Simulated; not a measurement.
# Ti3O: further runs on the relaxed cell, part 3 of 4

The task, for Ti3O: compare with the cell as listed and measure the bulk modulus from energies at several volumes.

DFT r2SCAN, scalar-relativistic, plane waves, PAW.

## (5) Volume × 1.03

File input.yaml:

```yaml
crystal:
  lattice:
    - [5.1837107827, 0.0, 0.0]
    - [-2.5918553914, 4.4892252237, 0.0]
    - [0.0, 0.0, 9.5621145933]
  atoms:
    - { symbol: Ti, position: [0.3338941529, 1.0065450495, 0.1174051189] }
    - { symbol: Ti, position: [-0.0065450495, 0.3273491034, 0.1174051189] }
    - { symbol: Ti, position: [0.6726508966, 0.6661058471, 0.1174051189] }
    - { symbol: Ti, position: [-0.0065450495, 0.6661058471, 0.3825948811] }
    - { symbol: Ti, position: [0.6726508966, 1.0065450495, 0.3825948811] }
    - { symbol: Ti, position: [0.3338941529, 0.3273491034, 0.3825948811] }
    - { symbol: Ti, position: [0.6661058471, -0.0065450495, 0.8825948811] }
    - { symbol: Ti, position: [1.0065450495, 0.6726508966, 0.8825948811] }
    - { symbol: Ti, position: [0.3273491034, 0.3338941529, 0.8825948811] }
    - { symbol: Ti, position: [1.0065450495, 0.3338941529, 0.6174051189] }
    - { symbol: Ti, position: [0.3273491034, -0.0065450495, 0.6174051189] }
    - { symbol: Ti, position: [0.6661058471, 0.6726508966, 0.6174051189] }
    - { symbol: O, position: [0.6666666667, 0.3333333333, 0.25] }
    - { symbol: O, position: [0.3333333333, 0.6666666667, 0.75] }
    - { symbol: O, position: [0.0, 0.0, 0.25] }
    - { symbol: O, position: [0.0, 0.0, 0.75] }
basis:
  ecutwfc: 500
kpoints:
  mp_grid: { grid: [12, 12, 4] }
hamiltonian:
  xc: r2scan
scf:
  occupations: { method: gaussian, width: 0.1 }
output:
  forces: true
  stress: true
  eigenvalues: true
  write_density: true
  write_potential: true
  elf: true
  volumetric_format: npy
relax:
  adjacent_minimum: "off"
  f_tol: 0.01
  max_steps: 30
  cell: { stress_tol: 0.1, fix: [volume] }
```

Command:

```bash
$ dft run input.yaml --threads 4 --pin off --max-ram 10240MiB --backend cpu --events-out ev --progress --plain --runs-dir out
```

The log of the run:

```text
Warning: RAYON_NUM_THREADS=4 ignored (pool sized by the plan → 4); use --threads N
Engine: dft, x86_64-unknown-linux-gnu
Pseudopotentials: kind: paw
Pseudopotential: Ti, paw, valence charge 12, recommended cutoff 500 eV (meta_gga), Ti.paw
Pseudopotential: O, paw, valence charge 6, recommended cutoff 500 eV (meta_gga), O.paw
Functional definition: r2SCAN
  parameter k0 = 0.174
  parameter k1 = 0.065
  parameter a1 = 4.9479
  exchange = r2scan_x(k0 = k0, k1 = k1, a1 = a1)
  correlation = r2scan_c
Crystal: 16 atoms, lattice volume = 222.518 Å³
Basis set: ecut = 500 eV, 5675 PW (Γ), exchange–correlation on 160×160×288 points (64 copies of the dense FFT grid, shifted against one another)
Bands: 101, of which v1, the nominal top of the filled ones, is band 84 counted from 1 (83 counted from 0)
Symmetry: 12 space group operations
Space group: P-31c (ITA 163), of the structure as read, at distance tolerance 6.1e-5 Å
k-points: 69 of 576
Non-local potential: Ti, projectors of the file, l = 0: 3, l = 1: 2, l = 2: 3, l = 3: 1
Non-local potential: O, projectors of the file, l = 0: 2, l = 1: 2, l = 2: 1
PAW form: soft (Blöchl's): semilocal exchange-correlation on the pseudo side does not see the compensation charge
PAW frozen core: Ti, regenerated for the run's functional (the file was generated under x = pbe(κ = 0.804, μ = 0.2195149727645171), c = pbe(β = 0.06672455060314922))
PAW frozen core: O, regenerated for the run's functional (the file was generated under x = pbe(κ = 0.804, μ = 0.2195149727645171), c = pbe(β = 0.06672455060314922))
PAW one-centre angular grid: Ti, 590 points (default); XC on 160 Gauss nodes
PAW one-centre angular grid: O, 302 points (default); XC on 160 Gauss nodes
Initial density: superposition of atomic densities (neutral atoms: chi_scale 0, normalization atom), corrected by the library's trained network
Initial wavefunctions: pseudopotential atomic-orbital guess
Functional: x = r2scan, c = r2scan; τ floored in thin density (d = 2e-4 eV/Å³)
SCF iter   1: F=—  HF=-32340.456539 eV  |F-HF|=—  |Δ(HF+E_count)|=         —  Δρ=1.94e-2  dr2=8.21e-1  dr2_τ=4.60e-1  ethr=1.77e-3  ⟨swp⟩=6.9  Hψ=28434  notcnv=0
preconditioner: auto → Kerker (q_TF=auto, 2.603 Å⁻¹)  [metal: Δε(μ)=0.017 eV  Ē_g=5.046 eV  σ=0.100 eV  W_gap=0.10  n_scr=66 (ndim 8)  ℏωp=19.9 eV  f_vac=0.000  D(μ)=9.00/eV (n_scr^D=68)]
SCF iter   2: F=—  HF=-32340.889357 eV  |F-HF|=—  |Δ(HF+E_count)|=   4.33e-1  Δρ=6.89e-3  dr2=9.00e-2  dr2_τ=1.23e-2  ethr=4.89e-4  ⟨swp⟩=3.0  Hψ=14301  notcnv=0  defer=551
SCF iter   3: F=—  HF=-32340.890844 eV  |F-HF|=—  |Δ(HF+E_count)|=   1.49e-3  Δρ=3.26e-3  dr2=1.65e-2  dr2_τ=1.39e-3  ethr=5.36e-5  ⟨swp⟩=2.0  Hψ=8645  notcnv=0  defer=551
SCF iter   4: F=—  HF=-32340.896060 eV  |F-HF|=—  |Δ(HF+E_count)|=   5.22e-3  Δρ=8.84e-4  dr2=1.87e-3  dr2_τ=1.04e-4  ethr=9.80e-6  ⟨swp⟩=2.0  Hψ=8908  notcnv=0  defer=551
SCF iter   5: F=—  HF=-32340.896032 eV  |F-HF|=—  |Δ(HF+E_count)|=   2.80e-5  Δρ=4.39e-4  dr2=4.99e-4  dr2_τ=5.76e-5  ethr=1.11e-6  ⟨swp⟩=2.0  Hψ=8888  notcnv=0  defer=551
SCF iter   6: F=—  HF=-32340.895965 eV  |F-HF|=—  |Δ(HF+E_count)|=   6.74e-5  Δρ=1.36e-4  dr2=6.13e-5  dr2_τ=1.54e-6  ethr=2.97e-7  ⟨swp⟩=2.0  Hψ=8641  notcnv=0  defer=551
SCF iter   7: F=—  HF=-32340.896085 eV  |F-HF|=—  |Δ(HF+E_count)|=   1.20e-4  Δρ=4.12e-5  dr2=3.22e-6  dr2_τ=3.89e-7  ethr=3.65e-8  ⟨swp⟩=2.0  Hψ=9446  notcnv=0  defer=551
SCF iter   8: F=—  HF=-32340.896085 eV  |F-HF|=—  |Δ(HF+E_count)|=   4.97e-8  Δρ=2.00e-5  dr2=6.97e-7  dr2_τ=1.20e-7  ethr=1.92e-9  ⟨swp⟩=2.0  Hψ=8929  notcnv=0  defer=551
SCF iter   9: F=-32340.896085 eV  HF=-32340.896085 eV  |F-HF|=1.22e-9  |Δ(HF+E_count)|=   4.96e-8  Δρ=3.83e-6  dr2=3.32e-8  dr2_τ=2.04e-9  ethr=5.95e-11  ⟨swp⟩=15.0  Hψ=44271  notcnv=0
SCF 1 converged in 9 iterations: F = -32340.896085 eV  dr2 = 3.32e-8
relax step   1: F+E_penalty+E_count = -32340.89608516 eV  Δ(F+E_penalty+E_count) = +0.000e0 eV  max|allowed force component| = 9.419e-2 eV/Å  Δτ_max = 0.0000 Å  P = -4.842 GPa  Ω = 222.518 Å³  fix = [volume]  reactions: volume -4.842 GPa  (9 SCF iters, dr2 threshold 1.00e-7 eV, accepted)
[... 13 lines left out ...]
relax step   2: F+E_penalty+E_count = -32340.89701195 eV  Δ(F+E_penalty+E_count) = -9.268e-4 eV  max|allowed force component| = 6.807e-2 eV/Å  Δτ_max = 0.0126 Å  P = -4.506 GPa  Ω = 222.518 Å³  energy of the carried Pulay correction = +9.961e-17 eV  fix = [volume]  reactions: volume -4.506 GPa  (7 SCF iters, dr2 threshold 5.54e-7 eV, accepted)
[... 9 lines left out ...]
relax step   3: F+E_penalty+E_count = -32340.90042638 eV  Δ(F+E_penalty+E_count) = -3.414e-3 eV  max|allowed force component| = 2.144e-2 eV/Å  Δτ_max = 0.0062 Å  P = -4.641 GPa  Ω = 222.518 Å³  energy of the carried Pulay correction = +1.942e-15 eV  fix = [volume]  reactions: volume -4.641 GPa  (6 SCF iters, dr2 threshold 2.90e-7 eV, accepted)
[... 9 lines left out ...]
relax step   4: F+E_penalty+E_count = -32340.90060591 eV  Δ(F+E_penalty+E_count) = -1.795e-4 eV  max|allowed force component| = 9.047e-3 eV/Å  Δτ_max = 0.0010 Å  P = -4.636 GPa  Ω = 222.518 Å³  energy of the carried Pulay correction = +6.873e-15 eV  fix = [volume]  reactions: volume -4.636 GPa  (6 SCF iters, dr2 threshold 2.87e-8 eV, accepted)
[... 9 lines left out ...]
relax step   5: F+E_penalty+E_count = -32340.90061732 eV  Δ(F+E_penalty+E_count) = -1.141e-5 eV  max|allowed force component| = 9.060e-3 eV/Å  Δτ_max = 0.0000 Å  P = -4.635 GPa  Ω = 222.518 Å³  fix = [volume]  reactions: volume -4.635 GPa  stress off target by 1.12e-2 GPa on what of the cell is left free  SCF on the basis re-selected at this cell (its energy is not comparable with the rows above)  (4 SCF iters)
basis re-selected at this cell: Δ(F+E_penalty+E_count) = -1.141e-5 eV, ΔP = +0.000 GPa vs the last step (what re-selecting the basis moved, of the pressure what is left beyond the Pulay correction that the steps carried, after the strain that the cell walked since its last selection, with what the two solves' SCF thresholds leave and, on support functions, any second-order correction that the steps lacked; it is no measure of the basis error at this ecutwfc). This SCF's stress stands 1.12e-2 GPa from its target on what of the cell is left free (relax.cell.stress_tol is 1.00e-1 GPa) and its largest allowed force component is 9.06e-3 eV/Å (relax.f_tol is 1.00e-2 eV/Å): within both
SCF converged after 4 iterations
Free energy (F): -32340.900617 eV
Harris-Foulkes:  -32340.900617 eV  (|F-HF|=3.09e-10)
Internal energy: -32340.855793 eV  (E = F + TS)
E sigma→0 (E₀):  -32340.878205 eV
Entropy (-TS):   -0.044824 eV (-2.802 meV/atom)
Fermi energy:    14.047896 eV
--- Per-component energies (eV) ---
  E_band       = -1968.938209
  E_kinetic    = 3978.609969
  E_local      = -10814.165981  (includes V_loc(G=0)·N_el)
  E_nonlocal   = 272.273693
  E_hartree    = 4392.061839
  E_xc         = -1413.355350
  E_vxc        = -2021.404690  (∫ρ·V_xc dr)
  E_paw        = -13318.084026  (= ΣΔE_a)
  E_vpaw       = -2304.045398  (= ΣTr[D̂ρ^β])
  E_aug_tail   = 0.005132  (compensation charges beyond the density's cutoff)
  E_vtau       = 135.665740  (kinetic-family band-sum trace: ∫τ·v_τ [+ j·A + Jᵃ·Aᵃ] dr)
  E_ewald      = -15435.031819
  E_core_change = -3.169249  (= ΣΔE_core)
  E_smearing   = -0.044824  (= −TS)
  E_closure    = -0.000000  (closes the sum)
  Σ components = -32340.900617   (vs F -32340.900617, Δ=0.00e0)
--- Forces (eV/Å), atoms counted from 1 ---
  atom   1  Ti    -0.00146289     0.00364909     0.00906027
  atom   2  Ti    -0.00242876    -0.00309145     0.00906027
  atom   3  Ti     0.00389165    -0.00055765     0.00906027
  atom   4  Ti    -0.00389165    -0.00055765    -0.00906027
  atom   5  Ti     0.00146289     0.00364909    -0.00906027
  atom   6  Ti     0.00242876    -0.00309145    -0.00906027
  atom   7  Ti     0.00146289    -0.00364909    -0.00906027
  atom   8  Ti     0.00242876     0.00309145    -0.00906027
  atom   9  Ti    -0.00389165     0.00055765    -0.00906027
  atom  10  Ti     0.00389165     0.00055765     0.00906027
  atom  11  Ti    -0.00146289    -0.00364909     0.00906027
  atom  12  Ti    -0.00242876     0.00309145     0.00906027
  atom  13  O      0.00000000    -0.00000000     0.00000000
  atom  14  O      0.00000000     0.00000000    -0.00000000
  atom  15  O     -0.00000000     0.00000000     0.00000000
  atom  16  O      0.00000000    -0.00000000     0.00000000
  max |Σ_I F_I| component: 2.33e-17 eV/Å
--- Stress (GPa, compression-positive) ---
       -4.629783      -0.000000       0.000000
       -0.000000      -4.629783       0.000000
        0.000000       0.000000      -4.646584
  P = ⅓ Tr σ = -4.6354 GPa (-46.354 kbar)
--- Band table (eV; the first three rows and the last of 69) ---
  k-point 0: bands = ["-45.4401", "-45.4020", "-45.3579", "-45.3193", "-45.3134", "-45.3134", "-45.3097", "-45.3097", "-45.3093", "-45.3093", "-45.3057", "-45.3057", "-21.0409", "-20.8581", "-20.8257", "-20.8257", "-20.8156", "-20.7768", "-20.7768", "-20.7426", "-20.7401", "-20.7048", "-20.6825", "-20.6825", "-20.6627", "-20.6470", "-20.6470", "-20.5625", "-20.5625", "-20.5534", "-20.5456", "-20.5092", "-20.4991", "-20.4991", "-20.4672", "-20.4305", "-20.4305", "-20.4051", "-20.4051", "-20.3466", "-20.3466", "-20.3351", "-20.3351", "-20.3006", "-20.3002", "-20.3002", "-20.2840", "-20.2840", "-8.1081", "-8.0720", "-7.8188", "-7.8140", "6.0239", "6.3276", "6.3276", "6.3531", "6.3531", "6.3777", "6.9594", "6.9983", "7.1178", "7.1178", "7.1295", "7.1295", "9.0743", "11.1025", "11.1325", "12.3293", "12.4204", "12.4292", "12.6416", "12.6416", "12.7397", "12.8057", "12.8057", "13.1468", "13.2838", "13.3060", "13.3060", "13.3109", "13.3109", "13.4711", "13.8929", "13.8929", "14.0718", "14.0718", "14.5168", "14.5168", "14.7366", "14.7882", "14.9469", "14.9469", "15.4314", "15.4314", "15.4761", "15.4761", "15.8022", "15.8303", "15.8303", "15.8624", "15.9431"]
[... 3 lines left out ...]
--- Relaxed structure (4 steps of the walk, 4 accepted, 1 SCFs on fresh bases) ---
  F+E_penalty+E_count = -32340.90061732 eV   max|allowed force component| = 9.060e-3 eV/Å   (the final SCF, on the basis selected at the relaxed cell)
  cell:  # Å, volume = 222.5185 Å³
    - [5.185888643451976, 2.887974328534697e-11, -4.942505212736151e-34]
    - [-2.592944321750999, 4.491111306412193, 6.513791286059329e-34]
    - [-9.11717555309725e-34, 8.610665800147402e-34, 9.554084887056888]
  atoms:
    - { symbol: Ti, position: [0.3339590880886937, 1.0078749213503044, 0.117587062971594] }
    - { symbol: Ti, position: [-0.00787492135030432, 0.32608416673838936, 0.117587062971594] }
    - { symbol: Ti, position: [0.6739158332616109, 0.6660409119113064, 0.117587062971594] }
    - { symbol: Ti, position: [-0.00787492135030432, 0.6660409119113067, 0.382412937028406] }
    - { symbol: Ti, position: [0.673915833261611, 1.0078749213503044, 0.382412937028406] }
    - { symbol: Ti, position: [0.3339590880886937, 0.32608416673838936, 0.382412937028406] }
    - { symbol: Ti, position: [0.6660409119113064, -0.00787492135030435, 0.882412937028406] }
    - { symbol: Ti, position: [1.0078749213503047, 0.6739158332616109, 0.882412937028406] }
    - { symbol: Ti, position: [0.32608416673838936, 0.33395908808869373, 0.882412937028406] }
    - { symbol: Ti, position: [1.0078749213503042, 0.3339590880886937, 0.6175870629715942] }
    - { symbol: Ti, position: [0.32608416673838936, -0.007874921350304352, 0.6175870629715942] }
    - { symbol: Ti, position: [0.6660409119113064, 0.6739158332616108, 0.6175870629715942] }
    - { symbol: O, position: [0.6666666666666667, 0.33333333333333337, 0.25] }
    - { symbol: O, position: [0.33333333333333337, 0.6666666666666669, 0.75] }
    - { symbol: O, position: [-1.0297491945673493e-19, 7.547252862514923e-22, 0.25] }
    - { symbol: O, position: [-1.0297491945673504e-19, 7.547252862516389e-22, 0.75] }
```

Run time: 7.5 min. Hardware: 4 threads of Intel Xeon at 2.50GHz (Skylake/Cascade Lake), shared host; peak memory 2.3 GiB.

The steps of the relaxation:

```csv
step,energy from step 1 (eV/cell),largest force component (eV/Å),pressure (GPa),volume (Å³)
1,0.0000,0.0942,-4.84,222.52
2,-0.0009,0.0681,-4.51,222.52
3,-0.0043,0.0214,-4.64,222.52
4,-0.0045,0.0090,-4.64,222.52
5,-0.0045,0.0091,-4.64,222.52
```

Step 1 is the start. Step 5 repeats the geometry before it on a plane-wave basis chosen anew for that cell, so its energy need not be comparable with the rows above.

|  | before | after | change |
| --- | --- | --- | --- |
| a (Å) | 5.184 | 5.186 | 0.0 % |
| b (Å) | 5.184 | 5.186 | 0.0 % |
| c (Å) | 9.562 | 9.554 | -0.1 % |
| volume (Å³/atom) | 13.91 | 13.91 | 0.0 % |
| shortest distance (Å) | 2.129 | 2.125 | -0.2 % |
| space group (0.01 Å) | P-31c | P-31c | same |

The run keeps the 12 symmetry operations of the start, so it could not have lowered the symmetry.

Density in a lattice plane of the grid's cell (edges 5.19 and 9.55 Å, at 0.000 of the third edge), which holds Ti and O.

Values in e/Å³, 12 rows by 6 columns:
```
0.15 0.19 0.24 0.47 8.15 0.62
0.81 0.24 0.17 0.33 5.84 0.53
7.58 0.67 0.16 0.15 0.16 0.67
0.81 0.53 5.84 0.33 0.17 0.24
0.15 0.62 8.15 0.47 0.24 0.19
0.17 0.20 0.30 0.20 0.30 0.20
0.15 0.19 0.24 0.47 8.15 0.62
0.81 0.24 0.17 0.33 5.84 0.53
7.58 0.67 0.16 0.15 0.16 0.67
0.81 0.53 5.84 0.33 0.17 0.24
0.15 0.62 8.15 0.47 0.24 0.19
0.17 0.20 0.30 0.20 0.30 0.20
```
Columns run along the first of these edges and rows up along the second, over one cell in 6 and 12 even steps from the bottom left corner. Atoms in the plane (fractional): Ti at (0.33, 0.12), Ti at (0.67, 0.38), Ti at (0.67, 0.88), Ti at (0.33, 0.62), O at (1.00, 0.25), O at (1.00, 0.75).

ELF in the same plane.

Values, 12 rows by 6 columns:
```
0.27 0.39 0.83 0.20 0.39 0.22
0.74 0.22 0.53 0.11 0.62 0.13
0.21 0.65 0.12 0.15 0.12 0.65
0.74 0.13 0.63 0.11 0.53 0.22
0.27 0.22 0.39 0.20 0.83 0.39
0.70 0.42 0.21 0.22 0.21 0.42
0.27 0.39 0.83 0.20 0.39 0.22
0.74 0.22 0.53 0.11 0.63 0.13
0.21 0.65 0.12 0.15 0.12 0.65
0.74 0.13 0.62 0.11 0.53 0.22
0.27 0.22 0.39 0.20 0.83 0.39
0.70 0.42 0.21 0.22 0.21 0.42
```
Columns run along the first of these edges and rows up along the second, over one cell in 6 and 12 even steps from the bottom left corner. Atoms in the plane (fractional): Ti at (0.33, 0.12), Ti at (0.67, 0.38), Ti at (0.67, 0.88), Ti at (0.33, 0.62), O at (1.00, 0.25), O at (1.00, 0.75).

Both are smooth fields of the valence electrons: close to the nuclei they are not physical.

Maxima of ELF outside the ion cores: 0.83 between the atoms, 1.7 Å from Ti; 0.82 in the shell around O, 0.6 Å from O.

(Part 3 of 4 ends here.)
